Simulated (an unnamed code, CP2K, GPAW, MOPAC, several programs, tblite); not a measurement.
# What each method gives for K3P (P6_3/mmc)

K3P (started from an entry of an open crystallographic database), relaxed with r2SCAN in the unnamed code, was computed with several methods. It is hexagonal, P6_3/mmc (No. 194); conventional cell a = 5.675 Å, c = 10.035 Å, 34.98 Å³ an atom. (Simulation; spin polarisation is off.)

```
K P
1.0
     5.67453    0.00000    0.00000
    -2.83727    4.91429    0.00000
     0.00000    0.00000   10.03520
K P
6 2
Direct
  0.33333 0.66667 0.58084
  0.66667 0.33333 0.08084
  0.33333 0.66667 0.91916
  0.66667 0.33333 0.41916
  0.00000 0.00000 0.25000
  0.00000 0.00000 0.75000
  0.33333 0.66667 0.25000
  0.66667 0.33333 0.75000
```

Gaps and times are for a single point on this cell; volume and bulk modulus come from each method's own relaxation or energy curve at fixed shape, which is too stiff where a cell has free coordinates or axes. Times are rough, from shared hosts (Arm Neoverse V1), and each method has its own mesh and cell size. A dagger marks a closed or tiny gap in a crystal that DFT finds insulating: a failure of the method or a wrong SCF state. A double dagger marks a value from a curve with shape and coordinates held. PM7 (MOPAC) and GFN1-xTB (tblite): levels, charges or heat of formation failed a check of plausibility, so no values are given. PM6 (MOPAC), PM7 (MOPAC), GFN1-xTB (tblite), GFN2-xTB (tblite) treat a cluster of cells at its zone centre, which samples few k points: where these miss a band edge, the gap comes out too large for that reason alone. Gaps from k meshes are read at a limited set of points (mesh, symmetry points, PBE's band edges), so each method's own least gap may be somewhat smaller. xTB and the PM methods were fitted mostly to molecules, and can miss a solid's gap by electronvolts. Minimal bases can be far off for gaps. GLLB-SC's gap includes the derivative discontinuity. d marks a direct gap, i an indirect one (no mark: not told apart), a dash a value that wasn't computed or didn't pass its checks.

```csv
method,kind,gap (eV),own volume (Å³/atom),bulk modulus (GPa),atoms computed,processor time
PM7 (MOPAC),semi-empirical,–,–,–,32,–
GFN1-xTB (tblite),tight binding,–,–,–,32,–
PM6 (MOPAC),semi-empirical,5.39,–,–,32,–
GFN2-xTB (tblite),tight binding,0.34,–,–,32,–
"light PBE (260 eV, its own mesh)",light plane-wave,0.28 i,–,–,8,3.9 s
PBE,semilocal,0.27 i,36.09,14‡,8,16 s
PBE/SZV (CP2K),small basis,overlap 0.01†,–,–,8,–
r2SCAN,semilocal,0.61 i,34.98,16‡,8,37 s
PBE/DZVP (CP2K),small basis,0.35 i,36.31‡,14‡,8,–
GLLB-SC (GPAW),model potential,2.39,–,–,8,–
```

Against r2SCAN (0.61 eV) and with closed or daggered gaps left aside, the nearest gap at the points sampled is that of PBE/DZVP (CP2K) (-0.26 eV) and the farthest that of PM6 (MOPAC) (+4.78 eV). r2SCAN is only a yardstick of convenience: semilocal gaps usually lie below measured ones, which GLLB-SC and hybrids aim to mend.

Volumes against r2SCAN's: PBE +3.2 %.
